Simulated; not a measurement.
**WHO+ (septet): one geometry, many settings**

Aim: run WHO+ (septet) at one geometry under a spread of methods and options, and see what each costs and gives.

The runs use an electronic-structure code, Gaussian basis; the settings change from run to run.

22 further runs of the same task are left out: 4 for a known fault of the program, 6 that didn't finish, 12 set aside as unsound or not needed. Runs told in other sessions of the task aren't counted.

### 1 The system

The geometry is a PBE0/def2-TZVP stationary point (not a proven minimum) of the parent state, kept for this charge and spin. No spin-orbit coupling is included. Elements past krypton take def2 core potentials.

3 atoms, charge 1, spin multiplicity 7.

Atoms are counted from 1 here; the program's logs count them from 0.

Bond lengths: W1–O2 1.921 Å, O2–H3 0.962 Å. Angles: W1–O2–H3 119.2°.

### 2 MP2 on UHF/def2-SVP

The input, in.yaml:

```yaml
crystal:
  periodic: [false, false, false]
  atoms:
    - {symbol: W, position_ang: [0.000000, 0.005553, 0.165001]}
    - {symbol: O, position_ang: [0.000000, -0.108057, -1.752846]}
    - {symbol: H, position_ang: [0.000000, 0.702391, -2.271247]}
basis:
  gaussian: {orbitals: def2-SVP}
total_charge: 1
magnetization: {spin_polarized: true, initial_magnetization: 6}
hamiltonian: {pseudopotentials: {relativity: scalar}}
correlation: {method: mp2, electrons: outside_noble_gas}
```

The run is started by

```bash
$ dft run in.yaml --threads 1 --pin off --events-out ev --progress --plain --max-ram 2393MiB
```

The log of the run:

```text
Functional definition: HF
  name "HF"
  cite "Fock, Z. Phys. 61, 126 (1930) doi:10.1007/BF01340294"
  parent pbe
  exchange = exact_x
  correlation = 0
498 factors; integrals over basis functions are off by at most 7.7e-4 eV
mean field evaluation 1: about -3847.5915 eV, gradient 2.1e1 eV
mean field evaluation 2: about -3847.5999 eV, gradient 2.1e1 eV
mean field evaluation 4: about -3849.7145 eV, gradient 2.5e0 eV
mean field evaluation 8: about -3849.8105 eV, gradient 1.8e-1 eV
mean field evaluation 16: about -3849.3244 eV, gradient 3.0e-2 eV
mean field evaluation 32: about -3849.6743 eV, gradient 7.1e-1 eV
mean field -3849.81205286 eV, -141.4779834463 hartree, gradient 8.3e-6 eV, S^2 12.008904; 6 other end points of the search recorded, 0 dependent functions left out
5 core orbitals not correlated: weight in the atoms' cores, before any rotation towards them, 0.981 or more for the frozen orbitals, at most 0.014 for the correlated occupied ones
reference -3849.81205286 eV, -141.4779834463 hartree; 9, 3 occupied and 37, 43 virtual orbitals, 498 factors
second order -5.31829895 eV of doubles, -0.00000000 eV of singles
Total energy: -3855.13035181 eV, -141.6734273278 hartree
Relativity: scalar
```

Wall time 0.72 s (1 thread of Arm Neoverse V2, shared host).

From the report: ⟨S²⟩ of the determinant 12.009 (pure septet: 12.00).

### 3 HF (ROHF)/def2-SVP

in.yaml, as its differences from that of step 2:

```diff
@@ -9,4 +9,4 @@
 total_charge: 1
-magnetization: {spin_polarized: true, initial_magnetization: 6}
-hamiltonian: {pseudopotentials: {relativity: scalar}}
-correlation: {method: mp2, electrons: outside_noble_gas}
+magnetization: {spin_polarized: false, initial_magnetization: 6}
+hamiltonian: {xc: hf}
+output: {orbitals: {seedname: orbitals}}
```

Launched as before.

The log of the run:

```text
Functional definition: HF
  name "HF"
  cite "Fock, Z. Phys. 61, 126 (1930) doi:10.1007/BF01340294"
  parent pbe
  exchange = exact_x
  correlation = 0
498 factors; integrals over basis functions are off by at most 7.7e-4 eV
mean field evaluation 1: about -3846.4927 eV, gradient 2.7e1 eV
mean field evaluation 2: about -3846.5002 eV, gradient 2.7e1 eV
mean field evaluation 4: about -3848.2200 eV, gradient 2.4e0 eV
mean field evaluation 8: about -3848.2438 eV, gradient 1.9e-1 eV
mean field evaluation 16: about -3817.6931 eV, gradient 2.7e2 eV
mean field evaluation 32: about -3847.9736 eV, gradient 3.5e0 eV
mean field -3848.24468117 eV, -141.4203835989 hartree, gradient 2.6e-5 eV, S^2 12.000000; 2 other end points of the search recorded, 0 dependent functions left out
reference -3848.24468117 eV, -141.4203835989 hartree; 14, 8 occupied and 37, 43 virtual orbitals, 498 factors
Total energy: -3848.24468117 eV, -141.4203835989 hartree
```

It took 0.63 s on 1 thread of Arm Neoverse V2, shared host.

### 4 MP2 on UHF/def2-SVP

The input, in.yaml:

```yaml
crystal:
  periodic: [false, false, false]
  atoms:
    - {symbol: W, position_ang: [0.000000, 0.005553, 0.165001]}
    - {symbol: O, position_ang: [0.000000, -0.108057, -1.752846]}
    - {symbol: H, position_ang: [0.000000, 0.702391, -2.271247]}
basis:
  gaussian: {orbitals: def2-SVP, fitting: {mean_field: def2-universal-jkfit}}
total_charge: 1
magnetization: {spin_polarized: true, initial_magnetization: 6}
correlation: {method: mp2, electrons: outside_noble_gas}
accuracy: high
```

The command is unchanged.

The log of the run:

```text
Functional definition: HF
  name "HF"
  cite "Fock, Z. Phys. 61, 126 (1930) doi:10.1007/BF01340294"
  parent pbe
  exchange = exact_x
  correlation = 0
322 factors; integrals over basis functions are off by at most 1.7e-1 eV
mean field evaluation 1: about -3846.2613 eV, gradient 2.1e1 eV
mean field evaluation 2: about -3848.0414 eV, gradient 8.5e0 eV
mean field evaluation 4: about -3848.4476 eV, gradient 1.0e0 eV
mean field evaluation 8: about -3848.4725 eV, gradient 4.7e-7 eV
mean field evaluation 16: about -3848.0272 eV, gradient 8.7e-1 eV
mean field evaluation 32: about -3847.9874 eV, gradient 5.7e-4 eV
mean field -3848.47249831 eV, -141.4287557245 hartree, gradient 1.7e-8 eV, S^2 12.008914; 6 other end points of the search recorded, 0 dependent functions left out
5 core orbitals not correlated: weight in the atoms' cores, before any rotation towards them, 0.982 or more for the frozen orbitals, at most 0.014 for the correlated occupied ones
reference -3848.47249831 eV, -141.4287557245 hartree; 9, 3 occupied and 37, 43 virtual orbitals, 322 factors
second order -5.31811280 eV of doubles, -0.00000000 eV of singles
Total energy: -3853.79061111 eV, -141.6241927652 hartree
```

It took 0.66 s on 1 thread of Arm Neoverse V2, shared host.

From the report: ⟨S²⟩ of the determinant 12.009 (pure septet: 12.00).

### 5 MP2 on UHF/def2-SVP

The input, in.yaml:

```yaml
crystal:
  periodic: [false, false, false]
  atoms:
    - {symbol: W, position_ang: [0.000000, 0.005553, 0.165001]}
    - {symbol: O, position_ang: [0.000000, -0.108057, -1.752846]}
    - {symbol: H, position_ang: [0.000000, 0.702391, -2.271247]}
basis:
  gaussian: {orbitals: def2-SVP}
total_charge: 1
magnetization: {spin_polarized: true, initial_magnetization: 6}
correlation: {method: mp2, electrons: valence}
```

Same command.

The log of the run:

```text
Functional definition: HF
  name "HF"
  cite "Fock, Z. Phys. 61, 126 (1930) doi:10.1007/BF01340294"
  parent pbe
  exchange = exact_x
  correlation = 0
498 factors; integrals over basis functions are off by at most 7.7e-4 eV
mean field evaluation 1: about -3846.2562 eV, gradient 2.1e1 eV
mean field evaluation 2: about -3846.2645 eV, gradient 2.1e1 eV
mean field evaluation 4: about -3848.3773 eV, gradient 2.5e0 eV
mean field evaluation 8: about -3848.4727 eV, gradient 1.8e-1 eV
mean field evaluation 16: about -3847.9892 eV, gradient 2.9e-2 eV
mean field evaluation 32: about -3848.3369 eV, gradient 7.0e-1 eV
mean field -3848.47423631 eV, -141.4288195950 hartree, gradient 8.3e-6 eV, S^2 12.008914; 6 other end points of the search recorded, 0 dependent functions left out
1 core orbitals not correlated: weight in the atoms' cores, before any rotation towards them, 1.000 or more for the frozen orbitals, at most 0.000 for the correlated occupied ones
reference -3848.47423631 eV, -141.4288195950 hartree; 13, 7 occupied and 37, 43 virtual orbitals, 498 factors
second order -8.57532511 eV of doubles, -0.00000000 eV of singles
Total energy: -3857.04956142 eV, -141.7439569800 hartree
```

Run time: 0.75 s. Hardware: 1 thread of Arm Neoverse V2, shared host.

From the report: ⟨S²⟩ of the determinant 12.009 (pure septet: 12.00).

### 6 CCSD on UHF/def2-mTZVP

in.yaml, as its differences from that of step 5:

```diff
@@ -7,5 +7,7 @@
 basis:
-  gaussian: {orbitals: def2-SVP}
+  gaussian: {orbitals: def2-mTZVP, fitting: {mean_field: def2-universal-jkfit}}
 total_charge: 1
 magnetization: {spin_polarized: true, initial_magnetization: 6}
-correlation: {method: mp2, electrons: valence}
+hamiltonian: {pseudopotentials: {relativity: scalar}}
+correlation: {method: ccsd, electrons: outside_noble_gas}
+accuracy: high
```

Launched as before.

The log of the run (excerpt; [...] marks lines left out):

```text
Functional definition: HF
  name "HF"
  cite "Fock, Z. Phys. 61, 126 (1930) doi:10.1007/BF01340294"
  parent pbe
[...]
322 factors; integrals over basis functions are off by at most 8.8e-1 eV
[...]
mean field -3851.95370071 eV, -141.5566875530 hartree, gradient 1.6e-8 eV, S^2 12.010309; 13 other end points of the search recorded, 0 dependent functions left out
determinant -3851.95370071 eV, -141.5566875530 hartree, with singles and doubles -3857.24509020 eV, -141.7511425301 hartree
determinant -3851.39019050 eV, -141.5359789348 hartree, with singles and doubles -3856.66273876 eV, -141.7297415096 hartree
determinant -3850.09067823 eV, -141.4882227398 hartree, with singles and doubles -3855.35154709 eV, -141.6815561044 hartree
determinant -3850.05052418 eV, -141.4867471055 hartree, with singles and doubles -3855.29284894 eV, -141.6793989873 hartree
[...]
determinant -3849.60500551 eV, -141.4703745966 hartree, with singles and doubles -3854.87793491 eV, -141.6641511777 hartree
determinant -3849.43534785 eV, -141.4641397927 hartree, with singles and doubles -3854.67372338 eV, -141.6566465424 hartree
determinant -3849.16682243 eV, -141.4542716653 hartree, with singles and doubles -3854.43642049 eV, -141.6479258222 hartree
determinant -3849.16250569 eV, -141.4541130279 hartree, with singles and doubles -3854.43508775 eV, -141.6478768450 hartree
5 core orbitals not correlated: weight in the atoms' cores, before any rotation towards them, 0.982 or more for the frozen orbitals, at most 0.014 for the correlated occupied ones
reference -3851.95370071 eV, -141.5566875530 hartree; 9, 3 occupied and 49, 55 virtual orbitals, 322 factors
second order -4.82172230 eV of doubles, -0.00000000 eV of singles
cycle   1  -5.29548523 eV  change   -1.9e-1 eV  update   1.9e-2
[...]
cycle  28  -5.31548533 eV  change   9.1e-10 eV  update   1.1e-9
Total energy: -3857.26918604 eV, -141.7520280359 hartree
Relativity: scalar
```

It took 6 s on 1 thread of Arm Neoverse V2, shared host.

From the report: ⟨S²⟩ of the determinant 12.010 (pure septet: 12.00); correlation -5.3155 eV; T1 0.012; largest double amplitude 0.03.

### 7 CCSD(T)/def2-SVP

The input, in.yaml:

```yaml
crystal:
  periodic: [false, false, false]
  atoms:
    - {symbol: W, position_ang: [0.000000, 0.005553, 0.165001]}
    - {symbol: O, position_ang: [0.000000, -0.108057, -1.752846]}
    - {symbol: H, position_ang: [0.000000, 0.702391, -2.271247]}
basis:
  gaussian: {orbitals: def2-SVP, point_charges: [{charge: 0.50, position_ang: [3.571, 0.178, -0.715]}]}
total_charge: 1
magnetization: {spin_polarized: true, initial_magnetization: 6}
hamiltonian: {xc: {name: B3LYP}}
correlation: {method: ccsd_t, electrons: all}
```

Launched as before.

The log of the run (excerpt; [...] marks lines left out):

```text
Functional definition: B3LYP
  name "B3LYP"
  cite "Stephens, Devlin, Chabalowski & Frisch, J. Phys. Chem. 98, 11623 (1994) doi:10.1021/j100096a001"
  cite "Becke, Phys. Rev. A 38, 3098 (1988) doi:10.1103/PhysRevA.38.3098"
  cite "Lee, Yang & Parr, Phys. Rev. B 37, 785 (1988) doi:10.1103/PhysRevB.37.785"
  cite "Vosko, Wilk & Nusair, Can. J. Phys. 58, 1200 (1980) doi:10.1139/p80-159"
[...]
498 factors; integrals over basis functions are off by at most 1.1e-3 eV
[...]
mean field -3871.82346883 eV, -142.2868880632 hartree, gradient 6.3e-6 eV, S^2 12.002490; 2 other end points of the search recorded, 0 dependent functions left out
reference -3846.28996387 eV, -141.3485490631 hartree; 14, 8 occupied and 37, 43 virtual orbitals, 498 factors
second order -8.97517152 eV of doubles, -0.28563261 eV of singles
cycle   1  -9.23464449 eV  change    2.6e-2 eV  update   5.7e-2
[...]
cycle  16  -9.43210937 eV  change    7.2e-6 eV  update   2.1e-5
perturbative correction -0.17705290 eV, -0.0065065740 hartree
Total energy: -3855.89912613 eV, -141.7016792630 hartree
```

Wall time 8.5 s (1 thread of Arm Neoverse V2, shared host).

From the report: ⟨S²⟩ of the determinant 12.002 (pure septet: 12.00); correlation -9.6092 eV; T1 0.010; largest double amplitude 0.03. The orbitals are Kohn-Sham ones, so correlation energy and T1 don't compare with those on Hartree-Fock orbitals.

### 8 BCCD(T)/def2-SVP

The input, in.yaml:

```yaml
crystal:
  periodic: [false, false, false]
  atoms:
    - {symbol: W, position_ang: [0.000000, 0.005553, 0.165001]}
    - {symbol: O, position_ang: [0.000000, -0.108057, -1.752846]}
    - {symbol: H, position_ang: [0.000000, 0.702391, -2.271247]}
basis:
  gaussian: {orbitals: def2-SVP, fitting: {mean_field: def2-universal-jkfit}}
total_charge: 1
magnetization: {spin_polarized: false, initial_magnetization: 6}
hamiltonian: {xc: {name: r2SCAN}}
correlation: {method: bccd_t, electrons: outside_noble_gas, diis_vectors: 1}
accuracy: high
scf: {omitted_lower_state_checks: [cluster_reference]}
output: {forces: true}
```

Launched as before.

The log of the run (excerpt; [...] marks lines left out):

```text
Functional definition: r2SCAN
  name "r2SCAN"
  cite "Furness, Kaplan, Ning, Perdew & Sun, J. Phys. Chem. Lett. 11, 8208 (2020) doi:10.1021/acs.jpclett.0c02405"
  cite "Furness, Kaplan, Ning, Perdew & Sun, J. Phys. Chem. Lett. 11, 9248 (2020) doi:10.1021/acs.jpclett.0c03077"
  parent r2scan
[...]
322 factors; integrals over basis functions are off by at most 1.7e-1 eV
[...]
mean field -3873.38326787 eV, -142.3442096206 hartree, gradient 7.3e-8 eV, S^2 12.000000; 2 other end points of the search recorded, 0 dependent functions left out
5 core orbitals not correlated: weight in the atoms' cores, before any rotation towards them, 0.979 or more for the frozen orbitals, at most 0.016 for the correlated occupied ones
reference -3847.92933509 eV, -141.4087948444 hartree; 9, 3 occupied and 37, 43 virtual orbitals, 322 factors
second order -5.59112066 eV of doubles, -0.26528829 eV of singles
cycle   1  -6.11436086 eV  change   -2.6e-1 eV  update   5.0e-2
[...]
cycle  55  -6.26372327 eV  change   3.0e-10 eV  update  8.1e-10
perturbative correction -0.09899967 eV, -0.0036381708 hartree
[...]
Total energy: -3854.29205803 eV, -141.6426205998 hartree
Atom 0 at     0.000000     0.005553     0.165001 Å, force     0.000000     0.200112     6.672945 eV/Å
Atom 1 at     0.000000    -0.108057    -1.752846 Å, force     0.000000    -1.301930    -5.506292 eV/Å
Atom 2 at     0.000000     0.702391    -2.271247 Å, force    -0.000000     1.101818    -1.166653 eV/Å
Dipole moment:     0.000000     0.275010    -0.467627 e Å
Checks for a lower state left out: cluster_reference
```

It took 38 s on 1 thread of Arm Neoverse V2, shared host; peak memory 0.42 GiB.

From the report: correlation -6.3627 eV; largest double amplitude 0.04.

### 9 All runs side by side

```tsv
level	correlated	functions	energy (eV)	time
MP2 on UHF/def2-SVP (relativity set)	outside noble gas	51	-3855.1304	0.72 s
HF (ROHF)/def2-SVP		51	-3848.2447	0.63 s
MP2 on UHF/def2-SVP	outside noble gas	51	-3853.7906	0.66 s
MP2 on UHF/def2-SVP	valence	51	-3857.0496	0.75 s
CCSD on UHF/def2-mTZVP (relativity set)	outside noble gas	63	-3857.2692	6 s
CCSD(T)/def2-SVP (beside a point charge, on B3LYP orbitals)	all	51	-3855.8991	8.5 s
BCCD(T)/def2-SVP (on r2SCAN orbitals)	outside noble gas	51	-3854.2921	38 s
```

### 10 Summary of results

```
quantity                                        value
    runs                                            7
quickest                   HF (ROHF)/def2-SVP, 0.63 s
 slowest  BCCD(T)/def2-SVP (on r2SCAN orbitals), 38 s
```

In words: Total energies in different bases, with other cores or another treatment of relativity can't be set against each other. BCCD(T)/def2-SVP (on r2SCAN orbitals) took 60 times as long as HF (ROHF)/def2-SVP; the jobs differ in more than the method.
